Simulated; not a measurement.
**GeH2MeF (CH5FGe): a short trajectory**

What does GeH2MeF (CH5FGe) do in its first 8 fs with a Nosé-Hoover thermostat, with the temperature set to 500 K?

Program: an electronic-structure code, Gaussian basis. Level of theory: BLYP/def2-SVP with D3(BJ) with three-body dispersion. These are calculated values, not measurements.

## 1. Structure used throughout

The geometry comes from an earlier relaxation with r2SCAN-D4 in a triple-zeta def2 set; it is a stationary point, not always the lowest conformer.

8 atoms, charge 0, spin multiplicity 1.

Atoms are counted from 1 here; the program's logs count them from 0.

Bond lengths: Ge1–H2 1.535 Å, Ge1–H3 1.535 Å, Ge1–C4 1.937 Å, Ge1–F8 1.749 Å, C4–H5 1.092 Å, C4–H6 1.090 Å, C4–H7 1.090 Å. Angles: H2–Ge1–H3 111.8°, H2–Ge1–C4 113.6°, H2–Ge1–F8 105.5°, H3–Ge1–C4 113.6°, H3–Ge1–F8 105.5°, C4–Ge1–F8 106.0°, Ge1–C4–H5 110.5°, Ge1–C4–H6 109.7°, Ge1–C4–H7 109.9°, H5–C4–H6 108.8°, H5–C4–H7 108.8°, H6–C4–H7 109.0°.

## 2. The run

The input, in.yaml:

```yaml
crystal:
  periodic: [false, false, false]
  atoms:
    - {symbol: Ge, position_ang: [0.479620, -0.674215, 0.345457]}
    - {symbol: H, position_ang: [0.429212, -0.793163, 1.875237]}
    - {symbol: H, position_ang: [1.913839, -0.798065, -0.187973]}
    - {symbol: C, position_ang: [-0.474608, 0.864132, -0.343144]}
    - {symbol: H, position_ang: [-0.018778, 1.788790, 0.016001]}
    - {symbol: H, position_ang: [-1.512872, 0.832118, -0.011853]}
    - {symbol: H, position_ang: [-0.449136, 0.859313, -1.433090]}
    - {symbol: F, position_ang: [-0.367277, -2.078901, -0.260634]}
basis:
  gaussian: {orbitals: def2-SVP}
hamiltonian: {xc: {name: BLYP}, dispersion: d3bjatm}
md: {timestep: 0.5 fs, n_steps: 15, ensemble: nvt_nose_hoover, temperature: 500, initial_velocities: maxwell_boltzmann, seed: 451}
scf: {omitted_lower_state_checks: [starts]}
```

On the command line:

```sh
dft run in.yaml --threads 4 --pin off --events-out ev --progress --plain --max-ram 3916MiB
```

The program printed:

```text
Functional definition: BLYP
  name "BLYP"
  cite "Becke, Phys. Rev. A 38, 3098 (1988) doi:10.1103/PhysRevA.38.3098"
  cite "Lee, Yang & Parr, Phys. Rev. B 37, 785 (1988) doi:10.1103/PhysRevB.37.785"
  parameter beta = 0.0042
  parameter a = 0.04918
  parameter b = 0.132
  parameter c = 0.2533
  parameter d = 0.349
  exchange = b88_x(beta = beta)
  correlation = lyp_c(a = a, b = b, c = c, d = d)
these checks for a lower state are left out or cut short: starts
947 factors; their error is unknown
mean field evaluation 1: about -60335.7145 eV, gradient 6.7e1 eV
mean field evaluation 2: about -60316.5710 eV, gradient 1.1e2 eV
mean field evaluation 4: about -60344.6339 eV, gradient 9.3e0 eV
mean field evaluation 8: about -60344.7559 eV, gradient 1.2e-1 eV
mean field -60344.75589094 eV, -2217.6288758475 hartree, gradient 4.1e-5 eV, S^2 0.000000; 0 other end points of the search recorded, 0 dependent functions left out
the calculation of the forces begins
reference -60344.75619105 eV, -2217.6288868764 hartree; 26, 26 occupied and 59, 59 virtual orbitals, 947 factors
md step     0: t =     0.00 fs  T =   500.0 K  F+E_penalty+E_count = -60345.00732294 eV  E_kin = 0.387780 eV  conserved = -60344.61954294 eV  (23 SCF iters)
these checks for a lower state are left out or cut short: starts, cluster_reference, orbital_swaps, neighbouring_geometries, increment
947 factors; their error is unknown
mean field evaluation 16: about -60344.8115 eV, gradient 9.3e-1 eV
mean field -60344.76107962 eV, -2217.6290665279 hartree, gradient 1.4e-5 eV, S^2 0.000000; 0 other end points of the search recorded, 0 dependent functions left out
the calculation of the forces begins
reference -60344.76137956 eV, -2217.6290775505 hartree; 26, 26 occupied and 59, 59 virtual orbitals, 947 factors
md step     1: t =     0.50 fs  T =   506.5 K  F+E_penalty+E_count = -60345.01248648 eV  E_kin = 0.392799 eV  conserved = -60344.61968736 eV  (27 SCF iters)
these checks for a lower state are left out or cut short: starts, cluster_reference, orbital_swaps, neighbouring_geometries, increment
947 factors; their error is unknown
mean field -60344.75888598 eV, -2217.6289859132 hartree, gradient 1.4e-5 eV, S^2 0.000000; 0 other end points of the search recorded, 0 dependent functions left out
the calculation of the forces begins
reference -60344.75918574 eV, -2217.6289969292 hartree; 26, 26 occupied and 59, 59 virtual orbitals, 947 factors
md step     2: t =     1.00 fs  T =   503.5 K  F+E_penalty+E_count = -60345.01022963 eV  E_kin = 0.390513 eV  conserved = -60344.61971612 eV  (29 SCF iters)
these checks for a lower state are left out or cut short: starts, cluster_reference, orbital_swaps, neighbouring_geometries, increment
947 factors; their error is unknown
mean field evaluation 32: about -60344.7489 eV, gradient 1.1e-1 eV
mean field -60344.74891922 eV, -2217.6286196413 hartree, gradient 1.4e-5 eV, S^2 0.000000; 0 other end points of the search recorded, 0 dependent functions left out
the calculation of the forces begins
reference -60344.74921880 eV, -2217.6286306509 hartree; 26, 26 occupied and 59, 59 virtual orbitals, 947 factors
md step     3: t =     1.50 fs  T =   490.7 K  F+E_penalty+E_count = -60345.00016963 eV  E_kin = 0.380534 eV  conserved = -60344.61963476 eV  (28 SCF iters)
these checks for a lower state are left out or cut short: starts, cluster_reference, orbital_swaps, neighbouring_geometries, increment
947 factors; their error is unknown
mean field -60344.73253261 eV, -2217.6280174444 hartree, gradient 1.4e-5 eV, S^2 0.000000; 0 other end points of the search recorded, 0 dependent functions left out
the calculation of the forces begins
reference -60344.73283204 eV, -2217.6280284486 hartree; 26, 26 occupied and 59, 59 virtual orbitals, 947 factors
md step     4: t =     2.00 fs  T =   469.6 K  F+E_penalty+E_count = -60344.98366811 eV  E_kin = 0.364194 eV  conserved = -60344.61947396 eV  (28 SCF iters)
these checks for a lower state are left out or cut short: starts, cluster_reference, orbital_swaps, neighbouring_geometries, increment
947 factors; their error is unknown
mean field -60344.71235477 eV, -2217.6272759227 hartree, gradient 1.5e-5 eV, S^2 0.000000; 0 other end points of the search recorded, 0 dependent functions left out
the calculation of the forces begins
reference -60344.71265410 eV, -2217.6272869229 hartree; 26, 26 occupied and 59, 59 virtual orbitals, 947 factors
md step     5: t =     2.50 fs  T =   443.7 K  F+E_penalty+E_count = -60344.96336130 eV  E_kin = 0.344087 eV  conserved = -60344.61927534 eV  (29 SCF iters)
these checks for a lower state are left out or cut short: starts, cluster_reference, orbital_swaps, neighbouring_geometries, increment
947 factors; their error is unknown
mean field -60344.69163083 eV, -2217.6265143318 hartree, gradient 1.4e-5 eV, S^2 0.000000; 0 other end points of the search recorded, 0 dependent functions left out
the calculation of the forces begins
reference -60344.69193009 eV, -2217.6265253296 hartree; 26, 26 occupied and 59, 59 virtual orbitals, 947 factors
md step     6: t =     3.00 fs  T =   417.0 K  F+E_penalty+E_count = -60344.94250057 eV  E_kin = 0.323423 eV  conserved = -60344.61908129 eV  (29 SCF iters)
these checks for a lower state are left out or cut short: starts, cluster_reference, orbital_swaps, neighbouring_geometries, increment
947 factors; their error is unknown
mean field evaluation 64: about -60344.6735 eV, gradient 1.4e-5 eV
mean field -60344.67353571 eV, -2217.6258493484 hartree, gradient 1.4e-5 eV, S^2 0.000000; 0 other end points of the search recorded, 0 dependent functions left out
the calculation of the forces begins
reference -60344.67383494 eV, -2217.6258603451 hartree; 26, 26 occupied and 59, 59 virtual orbitals, 947 factors
md step     7: t =     3.50 fs  T =   393.7 K  F+E_penalty+E_count = -60344.92426587 eV  E_kin = 0.305346 eV  conserved = -60344.61892899 eV  (29 SCF iters)
these checks for a lower state are left out or cut short: starts, cluster_reference, orbital_swaps, neighbouring_geometries, increment
947 factors; their error is unknown
mean field -60344.66056565 eV, -2217.6253727077 hartree, gradient 1.4e-5 eV, S^2 0.000000; 0 other end points of the search recorded, 0 dependent functions left out
the calculation of the forces begins
reference -60344.66086487 eV, -2217.6253837037 hartree; 26, 26 occupied and 59, 59 virtual orbitals, 947 factors
md step     8: t =     4.00 fs  T =   376.9 K  F+E_penalty+E_count = -60344.91115783 eV  E_kin = 0.292329 eV  conserved = -60344.61884629 eV  (29 SCF iters)
these checks for a lower state are left out or cut short: starts, cluster_reference, orbital_swaps, neighbouring_geometries, increment
947 factors; their error is unknown
mean field -60344.65408003 eV, -2217.6251343656 hartree, gradient 1.4e-5 eV, S^2 0.000000; 0 other end points of the search recorded, 0 dependent functions left out
the calculation of the forces begins
reference -60344.65437925 eV, -2217.6251453615 hartree; 26, 26 occupied and 59, 59 virtual orbitals, 947 factors
md step     9: t =     4.50 fs  T =   368.4 K  F+E_penalty+E_count = -60344.90454030 eV  E_kin = 0.285721 eV  conserved = -60344.61884848 eV  (29 SCF iters)
these checks for a lower state are left out or cut short: starts, cluster_reference, orbital_swaps, neighbouring_geometries, increment
947 factors; their error is unknown
mean field -60344.65404813 eV, -2217.6251331930 hartree, gradient 1.3e-5 eV, S^2 0.000000; 0 other end points of the search recorded, 0 dependent functions left out
the calculation of the forces begins
reference -60344.65434735 eV, -2217.6251441893 hartree; 26, 26 occupied and 59, 59 virtual orbitals, 947 factors
md step    10: t =     5.00 fs  T =   368.1 K  F+E_penalty+E_count = -60344.90438729 eV  E_kin = 0.285494 eV  conserved = -60344.61893752 eV  (29 SCF iters)
these checks for a lower state are left out or cut short: starts, cluster_reference, orbital_swaps, neighbouring_geometries, increment
947 factors; their error is unknown
mean field -60344.65903711 eV, -2217.6253165349 hartree, gradient 1.3e-5 eV, S^2 0.000000; 0 other end points of the search recorded, 0 dependent functions left out
the calculation of the forces begins
reference -60344.65933637 eV, -2217.6253275325 hartree; 26, 26 occupied and 59, 59 virtual orbitals, 947 factors
md step    11: t =     5.50 fs  T =   374.2 K  F+E_penalty+E_count = -60344.90927046 eV  E_kin = 0.290237 eV  conserved = -60344.61909673 eV  (29 SCF iters)
these checks for a lower state are left out or cut short: starts, cluster_reference, orbital_swaps, neighbouring_geometries, increment
947 factors; their error is unknown
mean field evaluation 96: about -60344.6665 eV, gradient 3.2e-5 eV
mean field -60344.66648700 eV, -2217.6255903131 hartree, gradient 1.3e-5 eV, S^2 0.000000; 0 other end points of the search recorded, 0 dependent functions left out
the calculation of the forces begins
reference -60344.66678631 eV, -2217.6256013126 hartree; 26, 26 occupied and 59, 59 virtual orbitals, 947 factors
md step    12: t =     6.00 fs  T =   383.5 K  F+E_penalty+E_count = -60344.91663290 eV  E_kin = 0.297428 eV  conserved = -60344.61929118 eV  (28 SCF iters)
these checks for a lower state are left out or cut short: starts, cluster_reference, orbital_swaps, neighbouring_geometries, increment
947 factors; their error is unknown
mean field -60344.67328055 eV, -2217.6258399715 hartree, gradient 1.2e-5 eV, S^2 0.000000; 0 other end points of the search recorded, 0 dependent functions left out
the calculation of the forces begins
reference -60344.67357991 eV, -2217.6258509729 hartree; 26, 26 occupied and 59, 59 virtual orbitals, 947 factors
md step    13: t =     6.50 fs  T =   392.0 K  F+E_penalty+E_count = -60344.92335820 eV  E_kin = 0.304002 eV  conserved = -60344.61946958 eV  (28 SCF iters)
these checks for a lower state are left out or cut short: starts, cluster_reference, orbital_swaps, neighbouring_geometries, increment
947 factors; their error is unknown
mean field -60344.67656470 eV, -2217.6259606619 hartree, gradient 1.2e-5 eV, S^2 0.000000; 0 other end points of the search recorded, 0 dependent functions left out
the calculation of the forces begins
reference -60344.67686409 eV, -2217.6259716642 hartree; 26, 26 occupied and 59, 59 virtual orbitals, 947 factors
md step    14: t =     7.00 fs  T =   396.1 K  F+E_penalty+E_count = -60344.92659124 eV  E_kin = 0.307162 eV  conserved = -60344.61957352 eV  (29 SCF iters)
these checks for a lower state are left out or cut short: starts, cluster_reference, orbital_swaps, neighbouring_geometries, increment
947 factors; their error is unknown
mean field -60344.67466119 eV, -2217.6258907092 hartree, gradient 1.2e-5 eV, S^2 0.000000; 0 other end points of the search recorded, 0 dependent functions left out
the calculation of the forces begins
reference -60344.67496058 eV, -2217.6259017114 hartree; 26, 26 occupied and 59, 59 virtual orbitals, 947 factors
these checks for a lower state are left out or cut short: starts
947 factors; their error is unknown
mean field -60344.67466119 eV, -2217.6258907092 hartree, gradient 1.2e-5 eV, S^2 0.000000; 0 other end points of the search recorded, 0 dependent functions left out
the calculation of the forces begins
reference -60344.67496058 eV, -2217.6259017114 hartree; 26, 26 occupied and 59, 59 virtual orbitals, 947 factors
md step    15: t =     7.50 fs  T =   393.6 K  F+E_penalty+E_count = -60344.92464897 eV  E_kin = 0.305271 eV  conserved = -60344.61955672 eV  (11 SCF iters)
Total energy: -60344.92494835 eV, -2217.6350885927 hartree
Atom 0 at     0.476820    -0.670014     0.351932 Å, force    -0.243355    -0.727032     0.127201 eV/Å
Atom 1 at     0.303193    -0.900840     1.913118 Å, force     0.362327     0.298226    -0.395311 eV/Å
Atom 2 at     1.901530    -0.826720    -0.297261 Å, force    -0.102836     0.204230     0.380407 eV/Å
Atom 3 at    -0.480755     0.901521    -0.355228 Å, force    -0.235174    -0.731048     0.521104 eV/Å
Atom 4 at     0.185751     1.738247    -0.132001 Å, force     0.086403     0.624611    -0.247803 eV/Å
Atom 5 at    -1.449932     1.024769     0.191312 Å, force     0.317214    -0.002717    -0.387230 eV/Å
Atom 6 at    -0.616537     0.704630    -1.438497 Å, force    -0.065055     0.357843     0.116302 eV/Å
Atom 7 at    -0.350658    -2.110698    -0.276600 Å, force    -0.119524    -0.024114    -0.114670 eV/Å
Dipole moment:     0.128482     0.499518     0.098996 e Å
Checks for a lower state left out: starts
```

It took 12 s on 4 threads of Arm Neoverse V1, shared host.

## 3. The trajectory

Step by step, with energies from the first frame:

```
time (fs)  T (K)  potential (meV)  conserved (meV)  C4–H5 (Å)
      0.0    500              0.0             0.00      1.092
      0.5    506             -5.2            -0.14      1.104
      1.0    504             -2.9            -0.17      1.117
      1.5    491              7.2            -0.09      1.130
      2.0    470             23.7             0.07      1.141
      2.5    444             44.0             0.27      1.150
      3.0    417             64.8             0.46      1.156
      3.5    394             83.1             0.61      1.160
      4.0    377             96.2             0.70      1.160
      4.5    368            102.8             0.70      1.156
      5.0    368            102.9             0.61      1.150
      5.5    374             98.1             0.45      1.141
      6.0    384             90.7             0.25      1.130
      6.5    392             84.0             0.07      1.118
      7.0    396             80.7            -0.03      1.105
      7.5    394             82.7            -0.01      1.093
```

Positions (Å) and forces (eV/Å) at 7.5 fs:

```xyz
8

Ge    0.477   -0.670    0.352   -0.243   -0.727    0.127
H     0.303   -0.901    1.913    0.362    0.298   -0.395
H     1.902   -0.827   -0.297   -0.103    0.204    0.380
C    -0.481    0.902   -0.355   -0.235   -0.731    0.521
H     0.186    1.738   -0.132    0.086    0.625   -0.248
H    -1.450    1.025    0.191    0.317   -0.003   -0.387
H    -0.617    0.705   -1.438   -0.065    0.358    0.116
F    -0.351   -2.111   -0.277   -0.120   -0.024   -0.115
```

## 4. What came out

| quantity | value |
| --- | --- |
| length | 15 steps of 0.5 fs |
| temperature, first and last frame | 500, 394 K |
| temperature, second half | mean 382 K, from 368 to 396 K |
| swing of the potential | 108 meV |
| largest change of the conserved energy | 0.70 meV |
| range of C4–H5 | 1.092 to 1.160 Å |

**Reading.** The temperature starts at 500 K and ranges from 368 to 506 K; in so small a system it swings widely. The conserved energy moves by 0.70 meV, 0.6 % of the potential's swing, so the step is short enough for this stretch. C4–H5 swings most, by 0.07 Å; no bond breaks. A run of 8 fs gives no averages.
